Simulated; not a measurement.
# FeNi (P4/mmm): the volume at zero pressure, part 3 of 4

Aim: the volume at which the pressure of FeNi (P4/mmm) vanishes.

DFT r²SCAN, scalar-relativistic, plane waves, PAW.

### 4 Volume adjusted, run 3

input.yaml reads:

```yaml
crystal:
  lattice:
    - [2.5091100213, 0.0, 0.0]
    - [0.0, 2.5091100213, 0.0]
    - [0.0, 0.0, 3.5266057156]
  atoms:
    - { symbol: Fe, position: [0.0, 0.0, 0.0], spin: 3.27 }
    - { symbol: Ni, position: [0.5, 0.5, 0.5], spin: 0.84 }
basis:
  ecutwfc: 500
  ecutrho_ratio: 4
kpoints:
  mp_grid: { grid: [18, 18, 12] }
hamiltonian:
  xc: r2scan
scf:
  occupations: { method: gaussian, width: 0.05 }
output:
  forces: true
  stress: true
  eigenvalues: true
  populations: true
magnetization:
  spin_polarized: true
relax:
  f_tol: 0.01
  max_steps: 40
  cell: { stress_tol: 0.1, fix: [volume] }
```

Run with:

```console
dft run input.yaml --threads 1 --pin off --max-ram 2560MiB --backend cpu --events-out ev --progress --plain --runs-dir out
```

Log:

```text
Warning: RAYON_NUM_THREADS=1 ignored (pool sized by the plan → 1); use --threads N
Engine: dft, x86_64-unknown-linux-gnu
Pseudopotentials: kind: paw
Pseudopotential: Fe, paw, valence charge 16, recommended cutoff 500 eV (meta_gga), Fe.paw
Pseudopotential: Ni, paw, valence charge 18, recommended cutoff 500 eV (meta_gga), Ni.paw
Functional definition: r2SCAN
  parameter k0 = 0.174
  parameter k1 = 0.065
  parameter a1 = 4.9479
  exchange = r2scan_x(k0 = k0, k1 = k1, a1 = a1)
  correlation = r2scan_c
Crystal: 2 atoms, lattice volume = 22.202 Å³
Basis set: ecut = 500 eV, 569 PW (Γ), exchange–correlation on 80×80×108 points (64 copies of the dense FFT grid, shifted against one another)
Bands: 24, of which v1, the nominal top of the filled ones, is band 17 counted from 1 (16 counted from 0)
Symmetry: 16 space group operations
Space group: P4/mmm (ITA 123), of the structure as read, at distance tolerance 2.8e-5 Å
Magnetic group: BNS 123.339 (UNI 999), of the structure as read, at distance tolerance 2.8e-5 Å
k-points: 385 of 3888
Non-local potential: Fe, projectors of the file, l = 0: 3, l = 1: 2, l = 2: 3, l = 3: 1
Non-local potential: Ni, projectors of the file, l = 0: 3, l = 1: 2, l = 2: 3, l = 3: 1
PAW form: soft (Blöchl's): semilocal exchange-correlation on the pseudo side does not see the compensation charge
PAW frozen core: Fe, regenerated for the run's functional (the file was generated under x = pbe(κ = 0.804, μ = 0.2195149727645171), c = pbe(β = 0.06672455060314922))
PAW frozen core: Ni, regenerated for the run's functional (the file was generated under x = pbe(κ = 0.804, μ = 0.2195149727645171), c = pbe(β = 0.06672455060314922))
PAW one-centre angular grid: Fe, 590 points (default); XC on 160 Gauss nodes
PAW one-centre angular grid: Ni, 590 points (default); XC on 160 Gauss nodes
Initial density: superposition of atomic densities (chi_scale 0.1, normalization cell)
Starting moments: Σ|m| = 4.11 μB on 2 of 2 sites
Initial wavefunctions: pseudopotential atomic-orbital guess
Functional: x = r2scan, c = r2scan; τ floored in thin density (d = 2e-4 eV/Å³)
SCF iter   1: F=—  HF=-10330.094914 eV  |F-HF|=—  |Δ(HF+E_count)|=         —  Δρ=7.52e-2 (↑2.78e-2 ↓7.52e-2)  dr2=1.42e0  dr2_τ=1.19e-2  dr2_m=1.75e-1  M=3.793 μB ∫|m|=4.010 μB  β_m=1.00  ethr=3.10e-3  ⟨swp⟩=5.1  Hψ=71050  notcnv=0
Mixer restart at iter 1: flushing history
preconditioner: auto → none  [metal: Δε(μ)=0.004 eV  Ē_g=11.106 eV  σ=0.050 eV  W_gap=0.04  n_scr=6 (ndim 8)  ℏωp=33.4 eV  f_vac=0.000  D(μ)=1.56/eV (n_scr^D=20)  sad-step TF]
SCF iter   2: F=—  HF=-10330.054666 eV  |F-HF|=—  |Δ(HF+E_count)|=   4.02e-2  Δρ=2.82e-2 (↑1.72e-2 ↓2.82e-2)  dr2=3.15e-1  dr2_τ=5.87e-3  dr2_m=2.04e-2  M=3.695 μB ∫|m|=4.112 μB  β_m=1.00  ethr=3.10e-3  ⟨swp⟩=3.0  Hψ=36480  notcnv=0  defer=1585  κ⁻¹=1.0e0(r=1)
SCF iter   3: F=—  HF=-10330.626223 eV  |F-HF|=—  |Δ(HF+E_count)|=   5.72e-1  Δρ=1.32e-2 (↑1.17e-2 ↓1.32e-2)  dr2=6.01e-2  dr2_τ=5.56e-4  dr2_m=2.91e-3  M=3.643 μB ∫|m|=4.145 μB  β_m=1.00  ethr=9.27e-4  ⟨swp⟩=3.3  Hψ=33233  notcnv=0  defer=1588  κ⁻¹=5.1e-1(r=2)
SCF iter   4: F=—  HF=-10330.834604 eV  |F-HF|=—  |Δ(HF+E_count)|=         —  Δρ=1.12e-2 (↑9.79e-3 ↓1.12e-2)  dr2=3.97e-2  dr2_τ=3.82e-4  dr2_m=8.20e-4  M=3.611 μB ∫|m|=4.123 μB  β_m=1.00  ethr=1.77e-4  ⟨swp⟩=3.6  Hψ=37499  notcnv=0  defer=1624
Mixer restart at iter 4: flushing history
SCF iter   5: F=—  HF=-10331.077192 eV  |F-HF|=—  |Δ(HF+E_count)|=   2.43e-1  Δρ=7.14e-3 (↑5.31e-3 ↓7.14e-3)  dr2=1.11e-2  dr2_τ=3.12e-4  dr2_m=6.57e-4  M=3.586 μB ∫|m|=4.111 μB  β_m=1.00  ethr=1.17e-4  ⟨swp⟩=2.9  Hψ=34016  notcnv=0  defer=1628  κ⁻¹=1.0e0(r=1)
SCF iter   6: F=—  HF=-10331.216054 eV  |F-HF|=—  |Δ(HF+E_count)|=   1.39e-1  Δρ=8.29e-3 (↑5.12e-3 ↓8.29e-3)  dr2=2.02e-2  dr2_τ=1.34e-4  dr2_m=6.77e-4  M=3.566 μB ∫|m|=4.096 μB  β_m=1.00  ethr=3.27e-5  ⟨swp⟩=2.5  Hψ=35452  notcnv=0  defer=1630  κ⁻¹=6.5e-2(r=2)
SCF iter   7: F=—  HF=-10331.361102 eV  |F-HF|=—  |Δ(HF+E_count)|=   1.45e-1  Δρ=4.79e-3 (↑2.82e-3 ↓4.79e-3)  dr2=7.92e-3  dr2_τ=4.01e-5  dr2_m=2.79e-4  M=3.537 μB ∫|m|=4.076 μB  β_m=1.00  ethr=3.27e-5  ⟨swp⟩=2.6  Hψ=37785  notcnv=0  defer=1636  κ⁻¹=9.8e-3(r=3)
SCF iter   8: F=—  HF=-10331.393202 eV  |F-HF|=—  |Δ(HF+E_count)|=   3.21e-2  Δρ=1.18e-3 (↑1.04e-3 ↓1.18e-3)  dr2=7.63e-4  dr2_τ=5.90e-6  dr2_m=5.80e-6  M=3.519 μB ∫|m|=4.060 μB  β_m=1.00  ethr=2.33e-5  ⟨swp⟩=2.2  Hψ=35870  notcnv=0  defer=1646  κ⁻¹=1.9e-3(r=4)
SCF iter   9: F=—  HF=-10331.394005 eV  |F-HF|=—  |Δ(HF+E_count)|=   8.03e-4  Δρ=5.66e-4 (↑5.66e-4 ↓2.39e-4)  dr2=6.49e-5  dr2_τ=5.88e-7  dr2_m=8.90e-6  M=3.515 μB ∫|m|=4.052 μB  β_m=1.00  ethr=2.24e-6  ⟨swp⟩=2.0  Hψ=35375  notcnv=0  defer=1646  κ⁻¹=6.8e-4(r=5)
SCF iter  10: F=—  HF=-10331.394086 eV  |F-HF|=—  |Δ(HF+E_count)|=   8.10e-5  Δρ=2.98e-4 (↑1.32e-4 ↓2.98e-4)  dr2=1.97e-5  dr2_τ=1.04e-7  dr2_m=4.54e-6  M=3.516 μB ∫|m|=4.054 μB  β_m=1.00  ethr=1.91e-7  ⟨swp⟩=2.0  Hψ=31376  notcnv=0  defer=1646  κ⁻¹=1.1e-4(r=6)
SCF iter  11: F=—  HF=-10331.394207 eV  |F-HF|=—  |Δ(HF+E_count)|=   1.21e-4  Δρ=7.73e-5 (↑7.73e-5 ↓7.52e-5)  dr2=2.02e-6  dr2_τ=2.60e-8  dr2_m=1.48e-7  M=3.516 μB ∫|m|=4.052 μB  β_m=1.00  ethr=5.79e-8  ⟨swp⟩=2.0  Hψ=30361  notcnv=0  defer=1646  κ⁻¹=1.4e-5(r=7)
SCF iter  12: F=—  HF=-10331.394236 eV  |F-HF|=—  |Δ(HF+E_count)|=   2.93e-5  Δρ=9.09e-5 (↑4.08e-5 ↓9.09e-5)  dr2=1.70e-6  dr2_τ=6.85e-9  dr2_m=4.42e-7  M=3.515 μB ∫|m|=4.052 μB  β_m=1.00  ethr=5.96e-9  ⟨swp⟩=2.2  Hψ=31449  notcnv=0  defer=1646  κ⁻¹=4.1e-6(r=8)
SCF iter  13: F=—  HF=-10331.394258 eV  |F-HF|=—  |Δ(HF+E_count)|=   2.24e-5  Δρ=2.85e-5 (↑1.43e-5 ↓2.85e-5)  dr2=9.28e-8  dr2_τ=9.32e-10  dr2_m=5.86e-8  M=3.515 μB ∫|m|=4.051 μB  β_m=1.00  ethr=5.00e-9  ⟨swp⟩=2.0  Hψ=31577  notcnv=0  defer=1646  κ⁻¹=2.1e-6(r=8)
SCF iter  14: F=—  HF=-10331.394259 eV  |F-HF|=—  |Δ(HF+E_count)|=   7.23e-7  Δρ=1.64e-5 (↑6.80e-6 ↓1.64e-5)  dr2=4.95e-8  dr2_τ=2.52e-10  dr2_m=8.90e-9  M=3.515 μB ∫|m|=4.050 μB  β_m=1.00  ethr=2.73e-10  ⟨swp⟩=2.1  Hψ=31637  notcnv=0  defer=1646  κ⁻¹=1.9e-6(r=8)
SCF iter  15: F=—  HF=-10331.394259 eV  |F-HF|=—  |Δ(HF+E_count)|=   2.40e-7  Δρ=6.15e-6 (↑4.72e-6 ↓6.15e-6)  dr2=6.31e-9  dr2_τ=7.47e-11  dr2_m=8.55e-10  M=3.515 μB ∫|m|=4.050 μB  β_m=1.00  ethr=1.46e-10  ⟨swp⟩=2.0  Hψ=31164  notcnv=0  defer=1646  κ⁻¹=2.1e-7(r=8)
SCF iter  16: F=-10331.394259 eV  HF=-10331.394259 eV  |F-HF|=2.38e-9  |Δ(HF+E_count)|=   1.28e-7  Δρ=6.25e-6 (↑1.98e-6 ↓6.25e-6)  dr2=1.35e-8  dr2_τ=5.16e-11  dr2_m=1.13e-9  M=3.515 μB ∫|m|=4.050 μB  ethr=1.85e-11  ⟨swp⟩=7.4  Hψ=84693  notcnv=0
SCF 1 converged in 16 iterations: F = -10331.394259 eV  dr2 = 1.35e-8
relax step   1: F+E_penalty+E_count = -10331.39425933 eV  Δ(F+E_penalty+E_count) = +0.000e0 eV  max|allowed force component| = 3.944e-30 eV/Å  Δτ_max = 0.0000 Å  P = +0.947 GPa  Ω = 22.202 Å³  fix = [volume]  reactions: volume +0.947 GPa  (16 SCF iters, dr2 threshold 1.00e-7 eV, accepted)
Initial density: handed on by an earlier stage of this run
Starting moments: Σ|m| = 4.11 μB on 2 of 2 sites; this step starts from the density that it was given
Initial wavefunctions: pseudopotential atomic-orbital guess (no wavefunctions were taken with the density)
iter 1 solved again at ethr=3.74e-9 eV; its pass at ethr=3.10e-3 eV (dr2=1.27e-6 eV) is discarded
SCF iter   1: F=—  HF=-10331.394259 eV  |F-HF|=—  |Δ(HF+E_count)|=         —  Δρ=1.99e-5 (↑1.23e-5 ↓1.99e-5)  dr2=1.19e-7  dr2_τ=1.56e-10  dr2_m=5.39e-9  M=3.515 μB ∫|m|=4.050 μB  β_m=1.00  ethr=3.74e-9  ⟨swp⟩=4.4  Hψ=145107  notcnv=0
preconditioner: auto → none  [metal: Δε(μ)=0.004 eV  Ē_g=11.534 eV  σ=0.050 eV  W_gap=0.05  n_scr=2 (ndim 8)  ℏωp=33.4 eV  f_vac=0.000  D(μ)=0.85/eV (n_scr^D=6)]
SCF iter   2: F=—  HF=-10331.394259 eV  |F-HF|=—  |Δ(HF+E_count)|=   2.43e-7  Δρ=2.12e-5 (↑1.48e-5 ↓2.12e-5)  dr2=1.60e-7  dr2_τ=7.51e-10  dr2_m=3.38e-9  M=3.515 μB ∫|m|=4.050 μB  β_m=1.00  ethr=3.51e-10  ⟨swp⟩=2.3  Hψ=30765  notcnv=0  κ⁻¹=1.0e0(r=1)
SCF iter   3: F=—  HF=-10331.394259 eV  |F-HF|=—  |Δ(HF+E_count)|=   3.60e-8  Δρ=8.88e-6 (↑6.61e-6 ↓8.88e-6)  dr2=2.86e-8  dr2_τ=4.96e-11  dr2_m=4.50e-10  M=3.515 μB ∫|m|=4.050 μB  β_m=1.00  ethr=3.51e-10  ⟨swp⟩=2.2  Hψ=22935  notcnv=0  κ⁻¹=2.7e-3(r=2)
SCF iter   4: F=—  HF=-10331.394259 eV  |F-HF|=—  |Δ(HF+E_count)|=   4.49e-9  Δρ=4.90e-6 (↑3.82e-6 ↓4.90e-6)  dr2=8.99e-9  dr2_τ=1.33e-11  dr2_m=9.31e-11  M=3.515 μB ∫|m|=4.050 μB  β_m=1.00  ethr=8.41e-11  ⟨swp⟩=1.0  Hψ=18576  notcnv=0  κ⁻¹=3.1e-5(r=3)
SCF iter   5: F=—  HF=-10331.394259 eV  |F-HF|=—  |Δ(HF+E_count)|=  2.15e-10  Δρ=7.76e-7 (↑6.07e-7 ↓7.76e-7)  dr2=1.82e-10  dr2_τ=1.14e-12  dr2_m=2.30e-11  M=3.515 μB ∫|m|=4.050 μB  β_m=1.00  ethr=2.64e-11  ⟨swp⟩=2.0  Hψ=29390  notcnv=0  κ⁻¹=2.7e-5(r=4)
SCF iter   6: F=—  HF=-10331.394259 eV  |F-HF|=—  |Δ(HF+E_count)|=   1.77e-9  Δρ=1.60e-6 (↑7.73e-7 ↓1.60e-6)  dr2=7.16e-10  dr2_τ=1.33e-12  dr2_m=4.83e-11  M=3.515 μB ∫|m|=4.050 μB  β_m=1.00  ethr=1.00e-12  ⟨swp⟩=2.0  Hψ=31583  notcnv=0  κ⁻¹=8.2e-6(r=5)
SCF iter   7: F=—  HF=-10331.394259 eV  |F-HF|=—  |Δ(HF+E_count)|=  2.07e-10  Δρ=4.72e-7 (↑2.54e-7 ↓4.72e-7)  dr2=6.87e-11  dr2_τ=1.11e-13  dr2_m=4.02e-12  M=3.515 μB ∫|m|=4.050 μB  β_m=1.00  ethr=1.00e-12  ⟨swp⟩=2.0  Hψ=30115  notcnv=0  κ⁻¹=1.0e-6(r=6)
SCF iter   8: F=—  HF=-10331.394259 eV  |F-HF|=—  |Δ(HF+E_count)|=  8.00e-11  Δρ=2.91e-7 (↑2.27e-7 ↓2.91e-7)  dr2=3.00e-11  dr2_τ=9.40e-14  dr2_m=3.09e-13  M=3.515 μB ∫|m|=4.050 μB  β_m=1.00  ethr=1.00e-12  ⟨swp⟩=2.1  Hψ=22917  notcnv=0  κ⁻¹=5.2e-7(r=7)
SCF iter   9: F=—  HF=-10331.394259 eV  |F-HF|=—  |Δ(HF+E_count)|=  4.55e-11  Δρ=2.03e-7 (↑1.35e-7 ↓2.03e-7)  dr2=1.18e-11  dr2_τ=5.13e-14  dr2_m=2.79e-13  M=3.515 μB ∫|m|=4.050 μB  β_m=1.00  ethr=1.00e-12  ⟨swp⟩=1.0  Hψ=18480  notcnv=0  κ⁻¹=2.4e-7(r=8)
SCF iter  10: F=-10331.394259 eV  HF=-10331.394259 eV  |F-HF|=5.09e-11  |Δ(HF+E_count)|=  2.00e-11  Δρ=3.90e-7 (↑1.24e-7 ↓3.90e-7)  dr2=6.30e-11  dr2_τ=2.44e-13  dr2_m=4.64e-12  M=3.515 μB ∫|m|=4.050 μB  ethr=1.00e-12  ⟨swp⟩=3.0  Hψ=63290  notcnv=0
SCF 2 converged in 10 iterations: F = -10331.394259 eV  dr2 = 6.30e-11
relax step   2: F+E_penalty+E_count = -10331.39425934 eV  Δ(F+E_penalty+E_count) = -1.221e-8 eV  max|allowed force component| = 3.254e-30 eV/Å  Δτ_max = 0.0000 Å  P = +0.946 GPa  Ω = 22.202 Å³  fix = [volume]  reactions: volume +0.946 GPa  stress off target by 6.81e-4 GPa on what of the cell is left free  SCF on the basis re-selected at this cell (its energy is not comparable with the rows above)  (10 SCF iters)
basis re-selected at this cell: Δ(F+E_penalty+E_count) = -1.221e-8 eV, ΔP = -0.000 GPa vs the last step (what re-selecting the basis moved, of the pressure what is left beyond the Pulay correction that the steps carried, after the strain that the cell walked since its last selection, with what the two solves' SCF thresholds leave and, on support functions, any second-order correction that the steps lacked; it is no measure of the basis error at this ecutwfc). This SCF's stress stands 6.81e-4 GPa from its target on what of the cell is left free (relax.cell.stress_tol is 1.00e-1 GPa) and its largest allowed force component is 3.25e-30 eV/Å (relax.f_tol is 1.00e-2 eV/Å): within both
SCF converged after 10 iterations
Stability not checked: this state was not tested for a lower state beside it, because the mixer in use, unlike msr1, does not test its closes by its own steps (another_mixer; see scf.mixing.algorithm and scf.lower_state_search)
Magnetization: 3.5146 μB (18.7573 up, 15.2427 down)
Absolute magnetization: 4.0506 μB (∫|ρ↑−ρ↓|, with the PAW one-centre terms)
Spin contamination: 0.1570 ħ² per cell (⟨S²⟩ above its minimum at these occupations)
Per-site moments (μB) at R_I (Å): [(2.9424234131028943, 1.0318317511307293), (0.7623988917560508, 1.0318317511307293)]
Free energy (F): -10331.394259 eV
Harris-Foulkes:  -10331.394259 eV  (|F-HF|=5.09e-11)
Internal energy: -10331.393202 eV  (E = F + TS)
E sigma→0 (E₀):  -10331.393731 eV
Entropy (-TS):   -0.001057 eV (-0.529 meV/atom)
Fermi energy:    18.577682 eV
--- Per-component energies (eV) ---
  E_band       = -542.947416
  E_kinetic    = 630.567429
  E_local      = -5533.028422  (includes V_loc(G=0)·N_el)
  E_nonlocal   = 862.568271
  E_hartree    = 2321.062150
  E_xc         = -192.052005
  E_vxc        = -285.333110  (∫ρ·V_xc dr)
  E_paw        = -3022.631867  (= ΣΔE_a)
  E_vpaw       = -880.767334  (= ΣTr[D̂ρ^β])
  E_aug_tail   = 0.000475  (compensation charges beyond the density's cutoff)
  E_vtau       = 20.920900  (kinetic-family band-sum trace: ∫τ·v_τ [+ j·A + Jᵃ·Aᵃ] dr)
  E_ewald      = -5397.289690
  E_core_change = -0.589544  (= ΣΔE_core)
  E_smearing   = -0.001057  (= −TS)
  E_closure    = -0.000000  (closes the sum)
  Σ components = -10331.394259   (vs F -10331.394259, Δ=0.00e0)
--- Forces (eV/Å), atoms counted from 1 ---
  atom   1  Fe    -0.00000000     0.00000000     0.00000000
  atom   2  Ni    -0.00000000    -0.00000000     0.00000000
  max |Σ_I F_I| component: 6.51e-30 eV/Å
--- Stress (GPa, compression-positive) ---
        0.946040       0.000000       0.000000
        0.000000       0.946040       0.000000
        0.000000       0.000000       0.947062
  P = ⅓ Tr σ = 0.9464 GPa (9.464 kbar)
--- Band table (eV; the first three rows and the last of 770) ---
  k-point 0 ↑: bands = ["-89.1855", "-74.1606", "-48.0818", "-48.0285", "-48.0285", "-38.9927", "-38.6430", "-38.6430", "9.1515", "12.7002", "13.3748", "15.2919", "15.2919", "15.3848", "16.2989", "16.3524", "17.3856", "17.5555", "17.5555", "21.0372", "28.0357", "33.4641", "33.4641", "38.3715"]
  k-point 1 ↑: bands = ["-89.1855", "-74.1606", "-48.0818", "-48.0285", "-48.0285", "-38.9932", "-38.6430", "-38.6430", "9.2466", "12.7215", "13.4036", "15.3185", "15.3185", "15.3500", "16.3084", "16.3204", "17.3751", "17.5062", "17.5062", "20.5230", "28.6880", "33.6112", "33.6112", "38.3917"]
  k-point 2 ↑: bands = ["-89.1855", "-74.1606", "-48.0818", "-48.0284", "-48.0284", "-38.9946", "-38.6431", "-38.6431", "9.5286", "12.7747", "13.4881", "15.2493", "15.3973", "15.3973", "16.2280", "16.3354", "17.3455", "17.3663", "17.3663", "19.3681", "30.2607", "34.0451", "34.0451", "38.4526"]
  k-point 384 ↓: bands = ["-87.7621", "-69.6311", "-46.7452", "-46.7452", "-46.7057", "-34.5057", "-34.5057", "-34.3840", "14.8321", "15.7946", "15.7946", "16.0488", "16.9016", "16.9016", "17.9454", "19.3426", "20.4287", "21.2991", "26.9702", "26.9702", "27.2286", "27.2286", "28.8930", "29.4665"]
--- Relaxed structure (1 steps of the walk, 1 accepted, 1 SCFs on fresh bases) ---
  F+E_penalty+E_count = -10331.39425934 eV   max|allowed force component| = 3.254e-30 eV/Å   (the final SCF, on the basis selected at the relaxed cell)
  cell:  # Å, volume = 22.2022 Å³
    - [2.5091100213, 0.0, 0.0]
    - [0.0, 2.5091100213, 0.0]
    - [0.0, 0.0, 3.5266057156]
  atoms:
    - { symbol: Fe, position: [0.0, 0.0, 0.0] }
    - { symbol: Ni, position: [0.5, 0.5, 0.5] }
--- Löwdin populations: 2 sites ---
  site symbol       q [e]    m [muB]
     0     Fe     15.7078     2.9599
     1     Ni     17.8031     0.7465
  spilling = 0.014385 (of n_electrons = 34.000000)
```

Run time: 2.2 min. Hardware: 1 thread of AMD EPYC 7B13 (Zen 3), shared host; peak memory 0.77 GiB.

How the relaxation went:

| step | energy from step 1 (meV/atom) | largest force component (eV/Å) | pressure (GPa) | volume (Å³/atom) |
| --- | --- | --- | --- | --- |
| 1 | 0.0 | 0.000 | 0.95 | 11.101 |
| 2 | 0.0 | 0.000 | 0.95 | 11.101 |

Step 1 is the start. Step 2 repeats the geometry before it on a plane-wave basis chosen anew for the final cell, which leaves the energy as it was.

Result: volume 11.101 Å³/atom, pressure 0.95 GPa, a metal on this mesh, moments in the atoms' spheres Fe 2.94; Ni 0.76 μB.

(Part 3 of 4 ends here.)
